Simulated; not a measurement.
# CH3FMoO2S: one molecule under many settings

Aim: run CH3FMoO2S under a spread of inputs, and see what each costs and gives.

The runs use an electronic-structure code, Gaussian basis; the settings change from run to run.

### Step 1. The relaxed structure

The geometry comes from an earlier relaxation with PBE0-D4 in a triple-zeta def2 set; it is a stationary point, not always the lowest conformer. Mo takes a core potential in def2 sets; no spin-orbit term is included.

SMILES `C[O][Mo](=[O])([F])=[S]`, 9 atoms, charge 0, spin multiplicity 1.

Atoms are counted from 1 here; the program's logs count them from 0.

Bond lengths: C1–O2 1.409 Å, C1–H7 1.093 Å, C1–H8 1.092 Å, C1–H9 1.092 Å, O2–Mo3 1.826 Å, Mo3–O4 1.668 Å, Mo3–F5 1.845 Å, Mo3–S6 2.107 Å. Angles: O2–C1–H7 110.4°, O2–C1–H8 108.8°, O2–C1–H9 108.7°, H7–C1–H8 109.9°, H7–C1–H9 109.6°, H8–C1–H9 109.3°, C1–O2–Mo3 140.6°, O2–Mo3–O4 108.8°, O2–Mo3–F5 110.7°, O2–Mo3–S6 107.5°, O4–Mo3–F5 110.6°, O4–Mo3–S6 108.8°, F5–Mo3–S6 110.3°.

Coordinates:

```
C    -1.0461    0.9466    0.6655
O    -0.6301   -0.0755   -0.2110
Mo    0.8800   -0.9650   -0.7248
O     0.9991   -0.9087   -2.3873
F     0.8407   -2.7128   -0.1341
S     2.5281    0.0507    0.1079
H    -0.1911    1.3501    1.2138
H    -1.5221    1.7383    0.0832
H    -1.7701    0.5302    1.3695
```

### Step 2. wB97M-V/def2-TZVPP

Set apart from the defaults: density fitting with def2-universal-jkfit, relativity set to none, the search for lower states set to light.

File in.yaml:

```yaml
crystal:
  periodic: [false, false, false]
  atoms:
    - {symbol: C, position_ang: [-1.046110, 0.946568, 0.665469]}
    - {symbol: O, position_ang: [-0.630088, -0.075534, -0.211003]}
    - {symbol: Mo, position_ang: [0.879992, -0.965037, -0.724750]}
    - {symbol: O, position_ang: [0.999113, -0.908670, -2.387277]}
    - {symbol: F, position_ang: [0.840688, -2.712839, -0.134083]}
    - {symbol: S, position_ang: [2.528101, 0.050650, 0.107913]}
    - {symbol: H, position_ang: [-0.191110, 1.350057, 1.213833]}
    - {symbol: H, position_ang: [-1.522113, 1.738313, 0.083223]}
    - {symbol: H, position_ang: [-1.770071, 0.530193, 1.369474]}
basis:
  gaussian: {orbitals: def2-TZVPP, fitting: {mean_field: def2-universal-jkfit}}
hamiltonian: {xc: {name: wB97M-V}, pseudopotentials: {relativity: none}}
scf: {lower_state_search: light}
```

Run with:

```sh
$ dft run in.yaml --threads 4 --pin off --events-out ev --progress --plain --max-ram 11315MiB
```

The log of the run, cut to the lines that bear on the results:

```text
Functional definition: wB97M-V
  name "wB97M-V"
  cite "Mardirossian & Head-Gordon, J. Chem. Phys. 144, 214110 (2016) doi:10.1063/1.4952647"
  cite "Becke, J. Chem. Phys. 107, 8554 (1997) doi:10.1063/1.475007"
  cite "Vydrov & Van Voorhis, J. Chem. Phys. 133, 244103 (2010) doi:10.1063/1.3521275"
  # Of w^i u^j: cxij and so on, Table III.
[...]
  gx(w, u) = 1 - cx + cx01*u + cx10*w
  gss(w, u) = css00 + css04*u^4 + css10*w + css20*w^2 + css43*w^4*u^3
  gos(w, u) = cos00 + cos10*w + (cos20 + cos21*u)*w^2 + (cos60 + cos61*u)*w^6
[...]
      + integral(e_c_pw_mod_opposite_spin*gos(b97_w_opposite, b97_u_opposite)) + vv10(b, c)
743 factors; integrals over basis functions are off by at most 1.6e0 eV
743 factors; integrals over basis functions are off by at most 9.0e-7 eV
[...]
mean field -20591.03325445 eV, -756.7065149976 hartree, gradient 6.7e-5 eV, S^2 0.000000; 0 other end points of the search recorded, 0 dependent functions left out
reference -20591.03332946 eV, -756.7065177542 hartree; 32, 32 occupied and 232, 232 virtual orbitals, 743 factors
Total energy: -20591.03332946 eV, -756.7065177542 hartree
```

Wall time 13 s (4 threads of Arm Neoverse V1, shared host); peak memory 0.95 GiB.

### Step 3. PBE0/def2-TZVP

Set apart from the defaults: atoms shaken by 0.15 Å, D4 dispersion.

File in.yaml:

```yaml
crystal:
  periodic: [false, false, false]
  atoms:
    - {symbol: C, position_ang: [-1.000781, 0.679891, 0.592333]}
    - {symbol: O, position_ang: [-0.378383, -0.193188, -0.282438]}
    - {symbol: Mo, position_ang: [1.033803, -0.875007, -0.763014]}
    - {symbol: O, position_ang: [0.935840, -0.758713, -2.483987]}
    - {symbol: F, position_ang: [0.757572, -2.811892, 0.090155]}
    - {symbol: S, position_ang: [2.615219, -0.082480, 0.080397]}
    - {symbol: H, position_ang: [-0.275401, 1.705152, 1.172827]}
    - {symbol: H, position_ang: [-1.389171, 1.475022, 0.105235]}
    - {symbol: H, position_ang: [-1.899969, 0.459360, 1.327609]}
basis:
  gaussian: {orbitals: def2-TZVP}
hamiltonian: {xc: {name: PBE0}, dispersion: d4}
```

Same command.

The log of the run:

```text
Functional definition: PBE0
  name "PBE0"
  cite "Adamo & Barone, J. Chem. Phys. 110, 6158 (1999) doi:10.1063/1.478522"
  cite "Perdew, Burke & Ernzerhof, Phys. Rev. Lett. 77, 3865 (1996) doi:10.1103/PhysRevLett.77.3865"
  parent pbe
  parameter a = 0.25
  parameter kappa = 0.804
  parameter beta = 0.06672455060314922
  exchange = (1 - a)*pbe_x(kappa = kappa, mu = beta*pi^2/3) + a*exact_x
  correlation = pbe_c(beta = beta)
1419 factors; their error is unknown
mean field evaluation 1: about -20566.4458 eV, gradient 8.9e1 eV
mean field evaluation 2: about -20396.6094 eV, gradient 2.8e2 eV
mean field evaluation 4: about -20577.4828 eV, gradient 3.8e1 eV
mean field evaluation 8: about -20579.9684 eV, gradient 1.2e0 eV
mean field evaluation 16: about -20580.0814 eV, gradient 6.4e-3 eV
mean field -20580.08142413 eV, -756.3040426565 hartree, gradient 2.1e-5 eV, S^2 0.000000; 0 other end points of the search recorded, 0 dependent functions left out
reference -20580.08146965 eV, -756.3040443293 hartree; 32, 32 occupied and 187, 187 virtual orbitals, 1419 factors
Total energy: -20580.30644825 eV, -756.3123121404 hartree
```

Wall time 3.2 s (4 threads of Arm Neoverse V1, shared host).

### Step 4. B3LYP/def2-mTZVP

This run has a point charge of 2.00 e beside it, the search for lower states set to light.

File in.yaml:

```yaml
crystal:
  periodic: [false, false, false]
  atoms:
    - {symbol: C, position_ang: [-1.046110, 0.946568, 0.665469]}
    - {symbol: O, position_ang: [-0.630088, -0.075534, -0.211003]}
    - {symbol: Mo, position_ang: [0.879992, -0.965037, -0.724750]}
    - {symbol: O, position_ang: [0.999113, -0.908670, -2.387277]}
    - {symbol: F, position_ang: [0.840688, -2.712839, -0.134083]}
    - {symbol: S, position_ang: [2.528101, 0.050650, 0.107913]}
    - {symbol: H, position_ang: [-0.191110, 1.350057, 1.213833]}
    - {symbol: H, position_ang: [-1.522113, 1.738313, 0.083223]}
    - {symbol: H, position_ang: [-1.770071, 0.530193, 1.369474]}
basis:
  gaussian: {orbitals: def2-mTZVP, point_charges: [{charge: 2.00, position_ang: [5.923, 0.012, -0.270]}]}
hamiltonian: {xc: {name: B3LYP}}
scf: {lower_state_search: light}
```

Same command.

The log of the run, cut to the lines that bear on the results:

```text
Functional definition: B3LYP
  name "B3LYP"
  cite "Stephens, Devlin, Chabalowski & Frisch, J. Phys. Chem. 98, 11623 (1994) doi:10.1021/j100096a001"
  cite "Becke, Phys. Rev. A 38, 3098 (1988) doi:10.1103/PhysRevA.38.3098"
  cite "Lee, Yang & Parr, Phys. Rev. B 37, 785 (1988) doi:10.1103/PhysRevB.37.785"
  cite "Vosko, Wilk & Nusair, Can. J. Phys. 58, 1200 (1980) doi:10.1139/p80-159"
[...]
1350 factors; their error is unknown
[...]
mean field -20598.25165154 eV, -756.9717861975 hartree, gradient 2.5e-5 eV, S^2 0.000000; 0 other end points of the search recorded, 0 dependent functions left out
reference -20598.25195897 eV, -756.9717974956 hartree; 32, 32 occupied and 118, 118 virtual orbitals, 1350 factors
Total energy: -20598.25195897 eV, -756.9717974956 hartree
```

It took 2.2 s on 4 threads of Arm Neoverse V1, shared host.

### Step 5. wB97X-V/cc-pVTZ-DK

Options: atoms shaken by 0.08 Å, finite nuclei.

File in.yaml:

```yaml
crystal:
  periodic: [false, false, false]
  atoms:
    - {symbol: C, position_ang: [-1.043070, 0.923744, 0.799420]}
    - {symbol: O, position_ang: [-0.581060, 0.017802, -0.231840]}
    - {symbol: Mo, position_ang: [0.799378, -0.974155, -0.576635]}
    - {symbol: O, position_ang: [0.982047, -1.021245, -2.303393]}
    - {symbol: F, position_ang: [0.850099, -2.620414, -0.136080]}
    - {symbol: S, position_ang: [2.533560, 0.074558, 0.082983]}
    - {symbol: H, position_ang: [-0.227838, 1.430635, 1.358557]}
    - {symbol: H, position_ang: [-1.713013, 1.791925, 0.059104]}
    - {symbol: H, position_ang: [-1.890781, 0.474345, 1.506815]}
basis:
  gaussian: {orbitals: cc-pVTZ-DK, nuclear_model: gaussian}
hamiltonian: {xc: {name: wB97X-V}}
```

Same command.

The log of the run, cut to the lines that bear on the results:

```text
Functional definition: wB97X-V
  name "wB97X-V"
  cite "Mardirossian & Head-Gordon, Phys. Chem. Chem. Phys. 16, 9904 (2014) doi:10.1039/C3CP54374A"
  cite "Becke, J. Chem. Phys. 107, 8554 (1997) doi:10.1063/1.475007"
  cite "Vydrov & Van Voorhis, J. Chem. Phys. 133, 244103 (2010) doi:10.1063/1.3521275"
[...]
      + integral(e_c_pw_opposite_spin*poly(b97_u_opposite, cos0, cos1)) + vv10(b, c)
1773 factors; their error is unknown
326 factors; integrals over basis functions are off by at most 1.5e-5 eV
[...]
mean field -128923.23568010 eV, -4737.8415239359 hartree, gradient 6.8e-5 eV, S^2 0.000000; 0 other end points of the search recorded, 0 dependent functions left out
reference -128923.23567670 eV, -4737.8415238108 hartree; 46, 46 occupied and 227, 227 virtual orbitals, 1773 factors
Total energy: -128923.23567670 eV, -4737.8415238108 hartree
Relativity: scalar
```

Wall time 18 s (4 threads of Arm Neoverse V1, shared host); peak memory 1.1 GiB.

### Step 6. RPBE/ANO-RCC-VTZP

Set apart from the defaults: charge +1, multiplicity 2, atoms shaken by 0.08 Å, the search for lower states set to full.

File in.yaml:

```yaml
crystal:
  periodic: [false, false, false]
  atoms:
    - {symbol: C, position_ang: [-1.000106, 1.054452, 0.559127]}
    - {symbol: O, position_ang: [-0.732229, 0.051287, -0.135553]}
    - {symbol: Mo, position_ang: [0.974078, -0.994146, -0.763122]}
    - {symbol: O, position_ang: [0.996165, -0.948412, -2.339737]}
    - {symbol: F, position_ang: [0.736014, -2.643606, -0.217695]}
    - {symbol: S, position_ang: [2.640067, 0.128211, 0.261578]}
    - {symbol: H, position_ang: [-0.048670, 1.336419, 1.237407]}
    - {symbol: H, position_ang: [-1.584546, 1.669224, 0.139573]}
    - {symbol: H, position_ang: [-1.814412, 0.522866, 1.343085]}
basis:
  gaussian: {orbitals: ANO-RCC-VTZP}
total_charge: 1
magnetization: {spin_polarized: true, initial_magnetization: 1}
hamiltonian: {xc: {name: RPBE}}
scf: {lower_state_search: full}
```

Same command.

The log of the run, cut to the lines that bear on the results:

```text
Functional definition: RPBE
  name "RPBE"
  cite "Hammer, Hansen & Nørskov, Phys. Rev. B 59, 7413 (1999) doi:10.1103/PhysRevB.59.7413"
  cite "Perdew, Burke & Ernzerhof, Phys. Rev. Lett. 77, 3865 (1996) doi:10.1103/PhysRevLett.77.3865"
[...]
1956 factors; their error is unknown
[...]
mean field -128924.27493938 eV, -4737.8797160101 hartree, gradient 5.1e-5 eV, S^2 0.779297; 15 other end points of the search recorded, 0 dependent functions left out
reference -128924.27501766 eV, -4737.8797188867 hartree; 46, 45 occupied and 218, 219 virtual orbitals, 1956 factors
Total energy: -128924.27501766 eV, -4737.8797188867 hartree
Relativity: scalar
```

Wall time 81 s (4 threads of Arm Neoverse V1, shared host); peak memory 1.6 GiB.

⟨S²⟩ 0.779.

### Step 7. BCCD(T)/def2-SVP

This run has coordinates scaled by 1.12, a grid of angular degree 23, the search for lower states set to full.

File in.yaml:

```yaml
crystal:
  periodic: [false, false, false]
  atoms:
    - {symbol: C, position_ang: [-1.171643, 1.060156, 0.745325]}
    - {symbol: O, position_ang: [-0.705698, -0.084598, -0.236323]}
    - {symbol: Mo, position_ang: [0.985591, -1.080841, -0.811720]}
    - {symbol: O, position_ang: [1.119006, -1.017711, -2.673750]}
    - {symbol: F, position_ang: [0.941570, -3.038380, -0.150173]}
    - {symbol: S, position_ang: [2.831473, 0.056728, 0.120863]}
    - {symbol: H, position_ang: [-0.214044, 1.512064, 1.359493]}
    - {symbol: H, position_ang: [-1.704767, 1.946910, 0.093210]}
    - {symbol: H, position_ang: [-1.982480, 0.593816, 1.533811]}
basis:
  gaussian: {orbitals: def2-SVP, final_grid: {core_spheres: 8, valence_spheres: 7, degree: 23}}
hamiltonian: {xc: {name: HF}}
correlation: {method: bccd_t}
scf: {lower_state_search: full}
```

Launched as before.

The log of the run, cut to the lines that bear on the results:

```text
Functional definition: HF
  name "HF"
  cite "Fock, Z. Phys. 61, 126 (1930) doi:10.1007/BF01340294"
  parent pbe
[...]
1170 factors; integrals over basis functions are off by at most 1.2e-3 eV
[...]
mean field -20499.42319207 eV, -753.3399073004 hartree, gradient 2.6e-6 eV, S^2 0.000000; 8 other end points of the search recorded, 0 dependent functions left out; unrestricted orbitals would lower it
[...]
determinant -20499.42319207 eV, -753.3399073004 hartree, with singles and doubles -20534.66862864 eV, -754.6351532041 hartree
determinant -20496.35813328 eV, -753.2272684677 hartree, with singles and doubles -20529.51697596 eV, -754.4458334601 hartree
unrestricted determinant -20502.26376671 eV, -753.4442964931 hartree, S^2 1.8206
9 core orbitals not correlated: weight in the atoms' cores, before any rotation towards them, 1.000 or more for the frozen orbitals, at most 0.000 for the correlated occupied ones
reference -20499.42319207 eV, -753.3399073004 hartree; 23, 23 occupied and 88, 88 virtual orbitals, 1170 factors
second order -38.12965519 eV of doubles, -0.00000000 eV of singles
cycle   1  -26.71846210 eV  change     1.1e1 eV  update   5.5e-1
[...]
cycle  18  -34.89641846 eV  change   -2.1e-5 eV  update   5.0e-5
perturbative correction -3.10716724 eV, -0.1141862898 hartree
WARN: these amplitudes may be one of several solutions (largest doubles amplitude 0.15, level shift 0.16 eV)
Total energy: -20537.42677777 eV, -754.7365133152 hartree
```

Wall time 75 s (4 threads of Arm Neoverse V1, shared host); peak memory 1.1 GiB.

### Step 8. SVWN5/def2-mTZVPP

Options: charge +1, multiplicity 2.

File in.yaml:

```yaml
crystal:
  periodic: [false, false, false]
  atoms:
    - {symbol: C, position_ang: [-1.046110, 0.946568, 0.665469]}
    - {symbol: O, position_ang: [-0.630088, -0.075534, -0.211003]}
    - {symbol: Mo, position_ang: [0.879992, -0.965037, -0.724750]}
    - {symbol: O, position_ang: [0.999113, -0.908670, -2.387277]}
    - {symbol: F, position_ang: [0.840688, -2.712839, -0.134083]}
    - {symbol: S, position_ang: [2.528101, 0.050650, 0.107913]}
    - {symbol: H, position_ang: [-0.191110, 1.350057, 1.213833]}
    - {symbol: H, position_ang: [-1.522113, 1.738313, 0.083223]}
    - {symbol: H, position_ang: [-1.770071, 0.530193, 1.369474]}
basis:
  gaussian: {orbitals: def2-mTZVPP}
total_charge: 1
magnetization: {spin_polarized: true, initial_magnetization: 1}
hamiltonian: {xc: {name: SVWN5}}
output: {forces: true}
```

Launched as before.

The log of the run, cut to the lines that bear on the results:

```text
Functional definition: SVWN5
  name "SVWN5"
  cite "Dirac, Proc. Camb. Phil. Soc. 26, 376 (1930) doi:10.1017/S0305004100016108"
  cite "Slater, Phys. Rev. 81, 385 (1951) doi:10.1103/PhysRev.81.385"
  cite "Vosko, Wilk & Nusair, Can. J. Phys. 58, 1200 (1980) doi:10.1139/p80-159"
[...]
1355 factors; their error is unknown
[...]
mean field -20490.57946601 eV, -753.0149063621 hartree, gradient 5.6e-6 eV, S^2 0.756687; 8 other end points of the search recorded, 0 dependent functions left out
[...]
reference -20490.57951866 eV, -753.0149082970 hartree; 32, 31 occupied and 134, 135 virtual orbitals, 1355 factors
Total energy: -20490.57951866 eV, -753.0149082970 hartree
Atom 0 at    -1.046110     0.946568     0.665469 Å, force    -0.144641     0.057337    -0.047912 eV/Å
Atom 1 at    -0.630088    -0.075534    -0.211003 Å, force     0.839113    -0.192630    -0.165292 eV/Å
Atom 2 at     0.879992    -0.965037    -0.724750 Å, force    -3.035564    -2.142532     0.825361 eV/Å
Atom 3 at     0.999113    -0.908670    -2.387277 Å, force     0.353186     0.306709    -1.351409 eV/Å
Atom 4 at     0.840688    -2.712839    -0.134083 Å, force     0.052670     0.598889    -0.160827 eV/Å
Atom 5 at     2.528101     0.050650     0.107913 Å, force     2.108251     1.285539     0.750417 eV/Å
Atom 6 at    -0.191110     1.350057     1.213833 Å, force     0.271887     0.098246     0.182832 eV/Å
Atom 7 at    -1.522113     1.738313     0.083223 Å, force    -0.178299     0.202950    -0.249944 eV/Å
Atom 8 at    -1.770071     0.530193     1.369474 Å, force    -0.266602    -0.214509     0.216774 eV/Å
Dipole moment:    -0.031737     0.738664     0.550486 e Å
```

Wall time 7.5 s (4 threads of Arm Neoverse V1, shared host).

Largest force 3.806 eV/Å, ⟨S²⟩ 0.757.

### Step 9. LC-wPBE/def2-mTZVPP

Options: density fitting with def2-universal-jkfit, high accuracy.

Edit in.yaml of step 8 so:

```diff
@@ -13,6 +13,5 @@
 basis:
-  gaussian: {orbitals: def2-mTZVPP}
-total_charge: 1
-magnetization: {spin_polarized: true, initial_magnetization: 1}
-hamiltonian: {xc: {name: SVWN5}}
+  gaussian: {orbitals: def2-mTZVPP, fitting: {mean_field: def2-universal-jkfit}}
+hamiltonian: {xc: {name: LC-wPBE}}
+accuracy: high
 output: {forces: true}
```

The command is unchanged.

The log of the run, cut to the lines that bear on the results:

```text
Functional definition: LC-wPBE
  name "LC-wPBE"
  cite "Vydrov & Scuseria, J. Chem. Phys. 125, 234109 (2006) doi:10.1063/1.2409292"
  cite "Heyd & Scuseria, J. Chem. Phys. 120, 7274 (2004) doi:10.1063/1.1668634"
  cite "Ernzerhof & Perdew, J. Chem. Phys. 109, 3313 (1998) doi:10.1063/1.476928"
  cite "Perdew, Burke & Ernzerhof, Phys. Rev. Lett. 77, 3865 (1996) doi:10.1103/PhysRevLett.77.3865"
  parent pbe
[...]
743 factors; integrals over basis functions are off by at most 1.6e0 eV
743 factors; integrals over basis functions are off by at most 1.1e-4 eV
[...]
mean field -20587.31106170 eV, -756.5697269368 hartree, gradient 7.9e-8 eV, S^2 0.000000; 0 other end points of the search recorded, 0 dependent functions left out
[...]
reference -20587.31106170 eV, -756.5697269368 hartree; 32, 32 occupied and 134, 134 virtual orbitals, 743 factors
Total energy: -20587.31106170 eV, -756.5697269368 hartree
Atom 0 at    -1.046110     0.946568     0.665469 Å, force    -0.062183     0.110163     0.121780 eV/Å
Atom 1 at    -0.630088    -0.075534    -0.211003 Å, force    -0.319083     0.084222    -0.036956 eV/Å
Atom 2 at     0.879992    -0.965037    -0.724750 Å, force     0.517508     0.407094     0.013658 eV/Å
Atom 3 at     0.999113    -0.908670    -2.387277 Å, force    -0.020203    -0.000058    -0.127570 eV/Å
Atom 4 at     0.840688    -2.712839    -0.134083 Å, force    -0.030042    -0.504461     0.142058 eV/Å
Atom 5 at     2.528101     0.050650     0.107913 Å, force    -0.113673    -0.076629    -0.083525 eV/Å
Atom 6 at    -0.191110     1.350057     1.213833 Å, force    -0.013006    -0.013153    -0.021618 eV/Å
Atom 7 at    -1.522113     1.738313     0.083223 Å, force     0.015321    -0.019458     0.017699 eV/Å
Atom 8 at    -1.770071     0.530193     1.369474 Å, force     0.025361     0.012280    -0.025526 eV/Å
Dipole moment:    -0.481482     0.379945     0.408432 e Å
```

Run time: 6 s. Hardware: 4 threads of Arm Neoverse V1, shared host.

Largest force 0.659 eV/Å, dipole 3.54 D.

### Step 10. All runs side by side

| level | charge | multiplicity | geometry | functions | energy (eV) | time |
| --- | --- | --- | --- | --- | --- | --- |
| wB97M-V/def2-TZVPP | 0 | 1 | relaxed | 264 | -20591.033 | 13 s |
| PBE0/def2-TZVP | 0 | 1 | shaken | 219 | -20580.306 | 3.2 s |
| B3LYP/def2-mTZVP | 0 | 1 | relaxed, point charge | 150 | -20598.252 | 2.2 s |
| wB97X-V/cc-pVTZ-DK | 0 | 1 | shaken | 273 | -128923.236 | 18 s |
| RPBE/ANO-RCC-VTZP | 1 | 2 | shaken | 264 | -128924.275 | 81 s |
| BCCD(T)/def2-SVP | 0 | 1 | scaled | 120 | -20537.427 | 75 s |
| SVWN5/def2-mTZVPP | 1 | 2 | relaxed | 166 | -20490.580 | 7.5 s |
| LC-wPBE/def2-mTZVPP | 0 | 1 | relaxed | 166 | -20587.311 | 6 s |

### Step 11. Outcome

```
                                         quantity                    value
                                             runs                        8
                                         quickest  B3LYP/def2-mTZVP, 2.2 s
                                          slowest  RPBE/ANO-RCC-VTZP, 81 s
spread of total energies, same state and geometry                   3.7 eV
```

In words: Run time spans a factor of 37, from B3LYP/def2-mTZVP to RPBE/ANO-RCC-VTZP. The jobs differ in tasks and options as well as level. The totals spread over 4 eV; they can't be compared across methods or bases. At the PBE0-D4/def2-TZVP geometry and in the same state, the sound runs without point charges leave forces up to 0.66 eV/Å (LC-wPBE/def2-mTZVPP).
